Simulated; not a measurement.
**Ta3Sb (Pm-3n): from the first guess to the electronic structure**

What volume does Ta3Sb (Pm-3n) take, and is it a metal or an insulator at this level? The pressure is brought towards zero step by step, and the electronic structure follows.

Computed with an electronic-structure code (DFT PBE, scalar-relativistic, plane waves, PAW, unless a step's input says otherwise).

**What was measured.**

From “Superconducting properties of the spin Hall candidate Ta3Sb with eightfold degeneracy”, 2022, arxiv:2204.13579, for a powder of Ta3Sb at 300 K: lattice constant a 5.274 ± 0.002 Å.

The runs below are set against these values where they give the same quantity.

### Step 1. The structure to begin with

Symmetry: Pm-3n, No. 223, cubic system. Conventional cell: a = 5.265 Å, b = 5.265 Å, c = 5.265 Å, α = 90.00°, β = 90.00°, γ = 90.00°. Around Ta (site symmetry -4m2) lie 2 Ta at 2.63 Å and 4 Sb at 2.94 Å. Sb (site symmetry m-3) is surrounded by 12 Ta at 2.94 Å.

As a file:

```
Ta Sb
1.0
     5.26500    0.00000    0.00000
     0.00000    5.26500    0.00000
     0.00000    0.00000    5.26500
Ta Sb
6 2
Direct
  0.25000 0.00000 0.50000
  0.50000 0.75000 0.00000
  0.75000 0.00000 0.50000
  0.50000 0.25000 0.00000
  0.00000 0.50000 0.75000
  0.00000 0.50000 0.25000
  0.00000 0.00000 0.00000
  0.50000 0.50000 0.50000
```

### Step 2. The first run

input.yaml

```yaml
crystal:
  lattice:
    - [5.265, 0.0, 0.0]
    - [0.0, 5.265, 0.0]
    - [0.0, 0.0, 5.265]
  atoms:
    - { symbol: Ta, position: [0.25, 0.0, 0.5] }
    - { symbol: Ta, position: [0.5, 0.75, 0.0] }
    - { symbol: Ta, position: [0.75, 0.0, 0.5] }
    - { symbol: Ta, position: [0.5, 0.25, 0.0] }
    - { symbol: Ta, position: [0.0, 0.5, 0.75] }
    - { symbol: Ta, position: [0.0, 0.5, 0.25] }
    - { symbol: Sb, position: [0.0, 0.0, 0.0] }
    - { symbol: Sb, position: [0.5, 0.5, 0.5] }
basis:
  ecutwfc: 420
  ecutrho_ratio: 4
kpoints:
  mp_grid: { grid: [6, 6, 6] }
hamiltonian:
  xc: pbe
scf:
  occupations: { method: gaussian, width: 0.05 }
output:
  forces: true
  stress: true
  eigenvalues: true
```

Run with:

```sh
> dft run input.yaml --threads 4 --pin off --max-ram 10240MiB --backend cpu --events-out ev --progress --plain --runs-dir out
```

Log, cut to the lines that bear on the results:

```text
Warning: RAYON_NUM_THREADS=4 ignored (pool sized by the plan → 4); use --threads N
[...]
Pseudopotentials: kind: paw
Pseudopotential: Ta, paw, valence charge 13, recommended cutoff 420 eV (normal), Ta.paw
Pseudopotential: Sb, paw, valence charge 15, recommended cutoff 420 eV (normal), Sb.paw
Functional definition: PBE
[...]
Crystal: 8 atoms, lattice volume = 145.947 Å³
Basis set: ecut = 420 eV, 2897 PW (Γ), exchange–correlation on 72×72×72 points (8 copies of the dense FFT grid, shifted against one another)
Bands: 65, of which v1, the nominal top of the filled ones, is band 54 counted from 1 (53 counted from 0)
Symmetry: 48 space group operations
Space group: Pm-3n (ITA 223), of the structure as read, at distance tolerance 5.3e-5 Å
k-points: 20 of 216
[...]
SCF iter   1: F=—  HF=-72563.245816 eV  |F-HF|=—  |Δ(HF+E_count)|=         —  Δρ=4.10e-3  dr2=2.68e-2  ethr=1.77e-3  ⟨swp⟩=6.1  Hψ=5067  notcnv=0  defer=9
[...]
SCF iter   6: F=-72563.236840 eV  HF=-72563.236840 eV  |F-HF|=1.67e-9  |Δ(HF+E_count)|=   1.57e-8  Δρ=2.62e-6  dr2=6.53e-9  ethr=9.16e-11  ⟨swp⟩=7.9  Hψ=5281  notcnv=0
[...]
SCF converged after 6 iterations
Free energy (F): -72563.236840 eV
[...]
E sigma→0 (E₀):  -72563.236533 eV
Entropy (-TS):   -0.000616 eV (-0.077 meV/atom)
Fermi energy:    18.721094 eV
[...]
--- Forces (eV/Å), atoms counted from 1 ---
  atom   1  Ta     0.00000000    -0.00000000     0.00000000
  atom   2  Ta     0.00000000    -0.00000000     0.00000000
  atom   3  Ta     0.00000000     0.00000000     0.00000000
  atom   4  Ta    -0.00000000    -0.00000000     0.00000000
  atom   5  Ta     0.00000000    -0.00000000    -0.00000000
  atom   6  Ta     0.00000000     0.00000000    -0.00000000
  atom   7  Sb     0.00000000    -0.00000000     0.00000000
  atom   8  Sb     0.00000000    -0.00000000     0.00000000
[...]
--- Stress (GPa, compression-positive) ---
        3.538953      -0.000000       0.000000
       -0.000000       3.538953       0.000000
        0.000000       0.000000       3.538953
  P = ⅓ Tr σ = 3.5390 GPa (35.390 kbar)
--- Band table (eV; the first three rows and the last of 20) ---
[...]
```

Run time: 2.3 s. Hardware: 4 threads of Arm Neoverse V2, shared host; peak memory 0.59 GiB.

Read off: volume 18.243 Å³/atom, pressure 3.54 GPa, no gap.

### Step 3. Volume 18.674 Å³/atom

Changes to input.yaml since step 2:

```diff
@@ -2,5 +2,5 @@
   lattice:
-    - [5.265, 0.0, 0.0]
-    - [0.0, 5.265, 0.0]
-    - [0.0, 0.0, 5.265]
+    - [5.3060843202, 0.0, 0.0]
+    - [0.0, 5.3060843202, 0.0]
+    - [0.0, 0.0, 5.3060843202]
   atoms:
```

Run with:

```sh
> dft run input.yaml --threads 4 --pin off --max-ram 10240MiB --backend cpu --events-out ev --progress --plain --runs-dir out
```

Log, cut to the lines that bear on the results:

```text
Warning: RAYON_NUM_THREADS=4 ignored (pool sized by the plan → 4); use --threads N
[...]
[... 4 set-up lines as earlier in the session ...]
[...]
Crystal: 8 atoms, lattice volume = 149.390 Å³
Basis set: ecut = 420 eV, 2945 PW (Γ), exchange–correlation on 72×72×72 points (8 copies of the dense FFT grid, shifted against one another)
Bands: 65, of which v1, the nominal top of the filled ones, is band 54 counted from 1 (53 counted from 0)
[... 2 set-up lines as earlier in the session ...]
k-points: 20 of 216
[...]
SCF iter   1: F=—  HF=-72563.272072 eV  |F-HF|=—  |Δ(HF+E_count)|=         —  Δρ=4.09e-3  dr2=2.62e-2  ethr=1.77e-3  ⟨swp⟩=6.1  Hψ=5086  notcnv=0  defer=10
[...]
SCF converged after 6 iterations
Free energy (F): -72563.263635 eV
[...]
E sigma→0 (E₀):  -72563.263329 eV
Entropy (-TS):   -0.000612 eV (-0.077 meV/atom)
Fermi energy:    18.253140 eV
[...]
--- Forces (eV/Å), atoms counted from 1 ---
  atom   1  Ta     0.00000000     0.00000000     0.00000000
  atom   2  Ta     0.00000000     0.00000000     0.00000000
  atom   3  Ta     0.00000000     0.00000000     0.00000000
  atom   4  Ta    -0.00000000     0.00000000    -0.00000000
  atom   5  Ta    -0.00000000     0.00000000     0.00000000
  atom   6  Ta     0.00000000     0.00000000    -0.00000000
  atom   7  Sb     0.00000000    -0.00000000     0.00000000
  atom   8  Sb     0.00000000    -0.00000000     0.00000000
[...]
--- Stress (GPa, compression-positive) ---
       -0.953659       0.000000       0.000000
       -0.000000      -0.953659      -0.000000
        0.000000      -0.000000      -0.953659
  P = ⅓ Tr σ = -0.9537 GPa (-9.537 kbar)
--- Band table (eV; the first three rows and the last of 20) ---
[...]
```

Wall time 2.1 s (4 threads of Arm Neoverse V2, shared host); peak memory 0.59 GiB.

In short: volume 18.674 Å³/atom, pressure -0.95 GPa, metallic.

### Step 4. Stepping to 18.578 Å³/atom

Changes to input.yaml since step 3:

```diff
@@ -2,5 +2,5 @@
   lattice:
-    - [5.3060843202, 0.0, 0.0]
-    - [0.0, 5.3060843202, 0.0]
-    - [0.0, 0.0, 5.3060843202]
+    - [5.2969680121, 0.0, 0.0]
+    - [0.0, 5.2969680121, 0.0]
+    - [0.0, 0.0, 5.2969680121]
   atoms:
```

Run with:

```sh
> dft run input.yaml --threads 4 --pin off --max-ram 10240MiB --backend cpu --events-out ev --progress --plain --runs-dir out
```

Log, cut to the lines that bear on the results:

```text
Warning: RAYON_NUM_THREADS=4 ignored (pool sized by the plan → 4); use --threads N
[...]
[... 4 set-up lines as earlier in the session ...]
[...]
Crystal: 8 atoms, lattice volume = 148.622 Å³
Basis set: ecut = 420 eV, 2945 PW (Γ), exchange–correlation on 72×72×72 points (8 copies of the dense FFT grid, shifted against one another)
Bands: 65, of which v1, the nominal top of the filled ones, is band 54 counted from 1 (53 counted from 0)
[... 2 set-up lines as earlier in the session ...]
k-points: 20 of 216
[...]
SCF iter   1: F=—  HF=-72563.274380 eV  |F-HF|=—  |Δ(HF+E_count)|=         —  Δρ=4.09e-3  dr2=2.63e-2  ethr=1.77e-3  ⟨swp⟩=6.1  Hψ=5079  notcnv=0  defer=9
[...]
SCF converged after 6 iterations
Free energy (F): -72563.265876 eV
[...]
E sigma→0 (E₀):  -72563.265571 eV
Entropy (-TS):   -0.000610 eV (-0.076 meV/atom)
Fermi energy:    18.355948 eV
[...]
--- Forces (eV/Å), atoms counted from 1 ---
  atom   1  Ta     0.00000000    -0.00000000     0.00000000
  atom   2  Ta     0.00000000    -0.00000000     0.00000000
  atom   3  Ta    -0.00000000     0.00000000     0.00000000
  atom   4  Ta    -0.00000000     0.00000000     0.00000000
  atom   5  Ta     0.00000000     0.00000000     0.00000000
  atom   6  Ta     0.00000000     0.00000000     0.00000000
  atom   7  Sb     0.00000000    -0.00000000    -0.00000000
  atom   8  Sb     0.00000000    -0.00000000     0.00000000
[...]
--- Stress (GPa, compression-positive) ---
        0.001828       0.000000       0.000000
       -0.000000       0.001828       0.000000
        0.000000       0.000000       0.001828
  P = ⅓ Tr σ = 0.0018 GPa (0.018 kbar)
--- Band table (eV; the first three rows and the last of 20) ---
[...]
```

It took 2.1 s on 4 threads of Arm Neoverse V2, shared host; peak memory 0.6 GiB.

In short: volume 18.578 Å³/atom, pressure 0.00 GPa, no gap.

### Step 5. The way to zero pressure

```tsv
step	level	mesh	relaxed	volume (Å³/atom)	pressure (GPa)
2	PBE	6×6×6	nothing	18.243	3.54
3	PBE	6×6×6	nothing	18.674	-0.95
4	PBE	6×6×6	nothing	18.578	0.00
```

The cell before and after:

| cell as typed | before | after | change |
| --- | --- | --- | --- |
| a (Å) | 5.265 | 5.297 | +0.6 % |
| b (Å) | 5.265 | 5.297 | +0.6 % |
| c (Å) | 5.265 | 5.297 | +0.6 % |
| volume (Å³/atom) | 18.243 | 18.578 | +1.8 % |
| shortest distance (Å) | 2.632 | 2.648 | +0.6 % |
| space group | Pm-3n | Pm-3n | same |

### Step 6. The electronic structure

Changes to input.yaml since step 4:

```diff
@@ -19,2 +19,7 @@
   mp_grid: { grid: [6, 6, 6] }
+  band_path:
+    path:
+      - [[0.0, 0.0, 0.0], [0.0, 0.5, 0.0], [0.5, 0.5, 0.0], [0.0, 0.0, 0.0], [0.5, 0.5, 0.5], [0.0, 0.5, 0.0]]
+      - [[0.5, 0.5, 0.5], [0.5, 0.5, 0.0]]
+    npoints: 14
 hamiltonian:
@@ -23,2 +28,3 @@
   occupations: { method: gaussian, width: 0.05 }
+  n_extra_bands: 33
 output:
@@ -27 +33,4 @@
   eigenvalues: true
+  populations: true
+  dos: { projected: true, de: 0.02, nscf_kmesh: { grid: [9, 9, 9] } }
+  bader: true
```

Run with:

```sh
> dft run input.yaml --threads 4 --pin off --max-ram 10240MiB --backend cpu --events-out ev --progress --plain --runs-dir out
```

Log:

```text
Warning: RAYON_NUM_THREADS=4 ignored (pool sized by the plan → 4); use --threads N
scf.n_extra_bands = 33 over 54 filled bands (N_el = 108.0): the run solves 87 bands
Engine: dft, aarch64-unknown-linux-gnu
[... 4 set-up lines as earlier in the session ...]
  parameter kappa = 0.804
  parameter beta = 0.06672455060314922
  exchange = pbe_x(kappa = kappa, mu = beta*pi^2/3)
  correlation = pbe_c(beta = beta)
Crystal: 8 atoms, lattice volume = 148.622 Å³
Basis set: ecut = 420 eV, 2945 PW (Γ), exchange–correlation on 72×72×72 points (8 copies of the dense FFT grid, shifted against one another)
Bands: 87, of which v1, the nominal top of the filled ones, is band 54 counted from 1 (53 counted from 0)
[... 2 set-up lines as earlier in the session ...]
k-points: 20 of 216
Non-local potential: Ta, projectors of the file, l = 0: 3, l = 1: 2, l = 2: 2, l = 3: 1
Non-local potential: Sb, projectors of the file, l = 0: 2, l = 1: 2, l = 2: 2, l = 3: 2
PAW form: soft (Blöchl's): semilocal exchange-correlation on the pseudo side does not see the compensation charge
PAW one-centre angular grid: Ta, 590 points (default); XC on 64 Gauss nodes
PAW one-centre angular grid: Sb, 590 points (default); XC on 64 Gauss nodes
Initial density: superposition of atomic densities (neutral atoms: chi_scale 0, normalization atom), corrected by the library's trained network
Initial wavefunctions: pseudopotential atomic-orbital guess
Functional: x = pbe(κ = 0.804, μ = 0.2195149727645171), c = pbe(β = 0.06672455060314922)
SCF iter   1: F=—  HF=-72563.274207 eV  |F-HF|=—  |Δ(HF+E_count)|=         —  Δρ=4.11e-3  dr2=2.65e-2  ethr=1.77e-3  ⟨swp⟩=6.0  Hψ=7639  notcnv=0  defer=46
preconditioner: auto → Resta (q_TF=auto, 2.587 Å⁻¹)  ε∞=5.4  [insulator: Δε(μ)=0.167 eV  Ē_g=9.151 eV  σ=0.050 eV  W_gap=0.92  n_scr=32 (ndim 8)  ℏωp=19.3 eV  f_vac=0.000  D(μ)=0.49/eV (n_scr^D=0)  ε∞_Penn≈5.4]
SCF iter   2: F=—  HF=-72563.268575 eV  |F-HF|=—  |Δ(HF+E_count)|=   5.63e-3  Δρ=2.40e-3  dr2=9.09e-3  ethr=2.46e-5  ⟨swp⟩=1.4  Hψ=2033  notcnv=0  defer=214
SCF iter   3: F=—  HF=-72563.265810 eV  |F-HF|=—  |Δ(HF+E_count)|=   2.77e-3  Δρ=2.09e-4  dr2=5.07e-5  ethr=8.42e-6  ⟨swp⟩=2.0  Hψ=1597  notcnv=0  defer=214
SCF iter   4: F=—  HF=-72563.265876 eV  |F-HF|=—  |Δ(HF+E_count)|=   6.66e-5  Δρ=3.72e-5  dr2=1.24e-6  ethr=4.70e-8  ⟨swp⟩=2.0  Hψ=2159  notcnv=0  defer=214
iter 5 did not close the SCF: its close was put off for the readings that it lacked (scf_convergence_deferred on its scf_iter line)
SCF iter   5: F=-72563.265876 eV  HF=-72563.265876 eV  |F-HF|=2.92e-9  |Δ(HF+E_count)|=   9.28e-8  Δρ=4.78e-6  dr2=1.60e-8  ethr=1.15e-9  ⟨swp⟩=2.4  Hψ=1949  notcnv=0  defer=214
SCF iter   6: F=-72563.265876 eV  HF=-72563.265876 eV  |F-HF|=1.15e-9  |Δ(HF+E_count)|=  1.31e-10  Δρ=1.08e-6  dr2=1.35e-9  ethr=1.48e-11  ⟨swp⟩=7.8  Hψ=9027  notcnv=0
SCF 1 converged in 6 iterations: F = -72563.265876 eV  dr2 = 1.35e-9
NSCF: frozen V_eff on 86 k-points
NSCF: frozen V_eff on 35 k-points
SCF converged after 6 iterations
Free energy (F): -72563.265876 eV
Harris-Foulkes:  -72563.265876 eV  (|F-HF|=1.15e-9)
Internal energy: -72563.265266 eV  (E = F + TS)
E sigma→0 (E₀):  -72563.265571 eV
Entropy (-TS):   -0.000610 eV (-0.076 meV/atom)
Fermi energy:    18.355945 eV
--- Per-component energies (eV) ---
  E_band       = -775.950725
  E_kinetic    = 2618.946949
  E_local      = -5741.614107  (includes V_loc(G=0)·N_el)
  E_nonlocal   = 820.467542
  E_hartree    = 2315.847897
  E_xc         = -1591.114981
  E_vxc        = -1422.050454  (∫ρ·V_xc dr)
  E_paw        = -59540.206555  (= ΣΔE_a)
  E_vpaw       = -1683.396331  (= ΣTr[D̂ρ^β])
  E_aug_tail   = 0.000879  (compensation charges beyond the density's cutoff)
  E_ewald      = -11445.592891
  E_smearing   = -0.000610  (= −TS)
  E_closure    = 0.000000  (closes the sum)
  Σ components = -72563.265876   (vs F -72563.265876, Δ=0.00e0)
--- Forces (eV/Å), atoms counted from 1 ---
  atom   1  Ta     0.00000000    -0.00000000     0.00000000
  atom   2  Ta     0.00000000    -0.00000000     0.00000000
  atom   3  Ta     0.00000000     0.00000000     0.00000000
  atom   4  Ta    -0.00000000    -0.00000000    -0.00000000
  atom   5  Ta     0.00000000     0.00000000     0.00000000
  atom   6  Ta     0.00000000     0.00000000     0.00000000
  atom   7  Sb     0.00000000     0.00000000     0.00000000
  atom   8  Sb     0.00000000     0.00000000     0.00000000
  max |Σ_I F_I| component: 3.01e-17 eV/Å
--- Stress (GPa, compression-positive) ---
        0.001813      -0.000000       0.000000
        0.000000       0.001813       0.000000
        0.000000       0.000000       0.001813
  P = ⅓ Tr σ = 0.0018 GPa (0.018 kbar)
--- Band table (eV; the first three rows and the last of 20) ---
  k-point 0: bands = ["-49.1988", "-49.1699", "-49.1699", "-49.0533", "-49.0533", "-49.0533", "-16.4641", "-16.4641", "-16.3401", "-15.9293", "-15.9293", "-15.9293", "-15.6368", "-15.6368", "-15.6368", "-15.6234", "-15.6234", "-15.6234", "-15.5440", "-15.5440", "-15.5440", "-14.8874", "-14.8874", "-14.8874", "-10.8970", "-10.8970", "-10.8874", "-10.8874", "-10.8731", "-10.8731", "-10.8731", "-10.8717", "-10.8717", "-10.8717", "6.4943", "7.9987", "13.4164", "13.4164", "13.4164", "13.9573", "13.9573", "13.9573", "14.4819", "14.4819", "15.3006", "15.8644", "15.8644", "15.8644", "16.7407", "17.3776", "17.3776", "17.3776", "18.1147", "18.1147", "18.4815", "21.0670", "21.0670", "21.0684", "21.0684", "21.0684", "22.3650", "22.3650", "22.6088", "22.6088", "22.6088", "22.6389", "22.7870", "22.7870", "22.7870", "23.0025", "23.0025", "23.0025", "23.9061", "23.9061", "23.9061", "25.5768", "25.5768", "26.1253", "26.1253", "26.1253", "27.6920", "27.6920", "27.6920", "29.5944", "29.6359", "29.6359", "29.6359"]
  k-point 1: bands = ["-49.1951", "-49.1713", "-49.1639", "-49.0617", "-49.0533", "-49.0533", "-16.4605", "-16.4245", "-16.2947", "-15.9268", "-15.9268", "-15.9062", "-15.6645", "-15.6645", "-15.6435", "-15.6306", "-15.5905", "-15.5905", "-15.5505", "-15.5505", "-15.5502", "-15.0000", "-14.8877", "-14.8877", "-10.8964", "-10.8954", "-10.8878", "-10.8872", "-10.8746", "-10.8746", "-10.8730", "-10.8721", "-10.8721", "-10.8718", "6.6415", "7.9611", "13.1398", "13.2846", "13.4616", "13.4616", "14.0281", "14.0281", "14.6178", "14.9554", "15.7312", "15.9156", "15.9156", "15.9712", "16.8063", "17.3499", "17.3499", "17.3669", "18.1214", "18.1220", "18.9270", "20.2710", "20.8841", "20.8841", "21.1633", "21.1896", "21.9351", "22.0185", "22.0838", "22.2425", "22.2425", "22.3554", "22.3554", "22.9441", "22.9723", "23.0231", "23.0231", "23.5729", "24.0356", "24.1518", "24.1518", "25.2493", "26.1338", "26.4140", "26.4927", "26.4927", "27.5646", "27.5646", "27.6855", "27.7902", "29.1417", "30.1799", "30.1799"]
  k-point 2: bands = ["-49.1878", "-49.1752", "-49.1446", "-49.0845", "-49.0533", "-49.0533", "-16.4501", "-16.4188", "-16.0582", "-15.9222", "-15.9222", "-15.8467", "-15.6979", "-15.6824", "-15.6824", "-15.6137", "-15.5734", "-15.5734", "-15.5673", "-15.5524", "-15.5524", "-15.2991", "-14.8883", "-14.8883", "-10.8947", "-10.8924", "-10.8886", "-10.8870", "-10.8788", "-10.8788", "-10.8728", "-10.8721", "-10.8721", "-10.8721", "7.0268", "7.8127", "12.5368", "12.5374", "13.5156", "13.5156", "14.2425", "14.2425", "15.2380", "15.8108", "16.0776", "16.0776", "16.1966", "16.2182", "16.9753", "17.1313", "17.1313", "17.3105", "17.7960", "17.9332", "19.4466", "20.1176", "20.6274", "20.6274", "20.7661", "21.3364", "21.4634", "21.5406", "21.5406", "21.5477", "21.6783", "22.2078", "22.2078", "22.7830", "22.7830", "23.1286", "23.2196", "23.7020", "24.1380", "24.3046", "24.3046", "24.8583", "26.1469", "26.1786", "26.1786", "27.0638", "27.0736", "27.9183", "28.6880", "28.8983", "28.8983", "29.5993", "30.3240"]
  k-point 19: bands = ["-49.1167", "-49.1167", "-49.1167", "-49.1167", "-49.1167", "-49.1167", "-15.8737", "-15.8737", "-15.7760", "-15.7760", "-15.7760", "-15.7760", "-15.7760", "-15.7760", "-15.5986", "-15.5986", "-15.5986", "-15.5986", "-15.5940", "-15.5940", "-15.5940", "-15.5940", "-15.5940", "-15.5940", "-10.8865", "-10.8865", "-10.8865", "-10.8865", "-10.8806", "-10.8806", "-10.8806", "-10.8806", "-10.8806", "-10.8806", "8.0926", "8.0926", "13.1356", "13.1356", "13.1356", "13.1356", "13.1356", "13.1356", "16.4780", "16.4780", "16.4780", "16.4780", "16.4780", "16.4780", "18.1595", "18.1595", "18.1595", "18.1595", "18.1804", "18.1804", "18.1804", "18.1804", "18.1804", "18.1804", "21.1400", "21.1400", "21.1400", "21.1400", "21.1400", "21.1400", "21.7996", "21.7996", "21.7996", "21.7996", "21.7996", "21.7996", "22.1473", "22.1473", "24.3815", "24.3815", "26.6277", "26.6277", "26.6277", "26.6277", "26.6277", "26.6277", "29.9114", "29.9114", "29.9114", "29.9114", "30.7075", "30.7075", "30.7075"]
--- Löwdin populations: 8 sites ---
  site symbol       q [e]
     0     Ta     12.9347
     1     Ta     12.9347
     2     Ta     12.9347
     3     Ta     12.9347
     4     Ta     12.9347
     5     Ta     12.9347
     6     Sb     14.8115
     7     Sb     14.8115
  spilling = 0.007116 (of n_electrons = 108.000000)
--- Bader charges: 8 sites ---
  site symbol  charge [e]  shift [e]
     0     Ta      0.3100     0.0000
     1     Ta      0.3100     0.0000
     2     Ta      0.3100     0.0000
     3     Ta      0.3100     0.0000
     4     Ta      0.3100     0.0000
     5     Ta      0.3100     0.0000
     6     Sb     -0.9301     0.0000
     7     Sb     -0.9301     0.0000
  estimated error of the sums over rays = 4.5e-4 e
```

It took 30 s on 4 threads of Arm Neoverse V2, shared host; peak memory 0.95 GiB.

Read off: volume 18.578 Å³/atom, pressure 0.00 GPa, a metal on this mesh.

Levels next to the Fermi level at the named points, in eV from the Fermi level:

```tsv
point	filled	empty
Γ	-0.98 -0.24 -0.24	0.13 2.71 2.71
X	-1.18 -1.02 -1.02	1.45 1.45 2.35
M	-0.67 -0.28 -0.28	0.13 0.13 0.42
R	-0.18 -0.18 -0.18	2.78 2.78 2.78
```

Bands that cross the Fermi level on the path (counted from 0), with the number of crossings: 51: 3, 52: 3, 53: 3, 54: 3, 55: 3, 56: 3, 57: 3.

States per cell in windows of 1 eV (zero at the Fermi level), total and by projection:

```tsv
from	to	total	Ta 5d	Sb 5p	Ta 6s
-7	-6	2.42	0.55	0.91	0.80
-6	-5	2.08	0.58	0.83	0.54
-5	-4	5.49	2.35	2.45	0.54
-4	-3	2.98	1.60	1.12	0.20
-3	-2	6.69	5.38	0.46	0.62
-2	-1	7.06	5.99	0.42	0.33
-1	0	9.15	7.90	0.38	0.34
0	1	3.01	2.64	0.11	0.05
1	2	4.95	3.96	0.22	0.27
2	3	7.89	6.35	0.33	0.48
3	4	9.42	7.75	0.29	0.64
4	5	9.20	7.30	0.50	0.71
5	6	4.95	2.46	1.21	0.63
```

### Step 7. Results

```
                 quantity                                                                      value
              space group                                                            Pm-3n (No. 223)
        conventional cell  a = 5.297 Å, b = 5.297 Å, c = 5.297 Å, α = 90.00°, β = 90.00°, γ = 90.00°
                   volume                                                             18.578 Å³/atom
                 pressure                                                                   0.00 GPa
                      gap                                                               none (metal)
states at the Fermi level    about 4.9 (mean within 0.5 eV; 1.7 at the level itself) per eV per cell
            Bader charges                                                       Ta +0.31; Sb -0.93 e
```

**Reading.** From the first run shown, the volume went from 18.24 to 18.58 Å³/atom (+1.8 %) in 3 runs, where the pressure is zero within 0.01 GPa. Bands cross the Fermi level, so it is a metal at this level; the largest share of the states at the Fermi level is Ta 5d (95 % of the projected weight). Ta gives up the most charge, +0.31 e by Bader's partition. Against the measured lattice constant a of Ta3Sb, 5.274 Å (300 K; powder; “Superconducting properties of the spin Hall candidate Ta3Sb with eightfold degeneracy”, 2022, arxiv:2204.13579), the calculated 5.297 Å is off by +0.4 %. The calculation is for 0 K without zero-point motion. Spin–orbit coupling is left out, though the cell holds Ta; in elements this heavy it can shift levels and gaps by tenths of an eV.
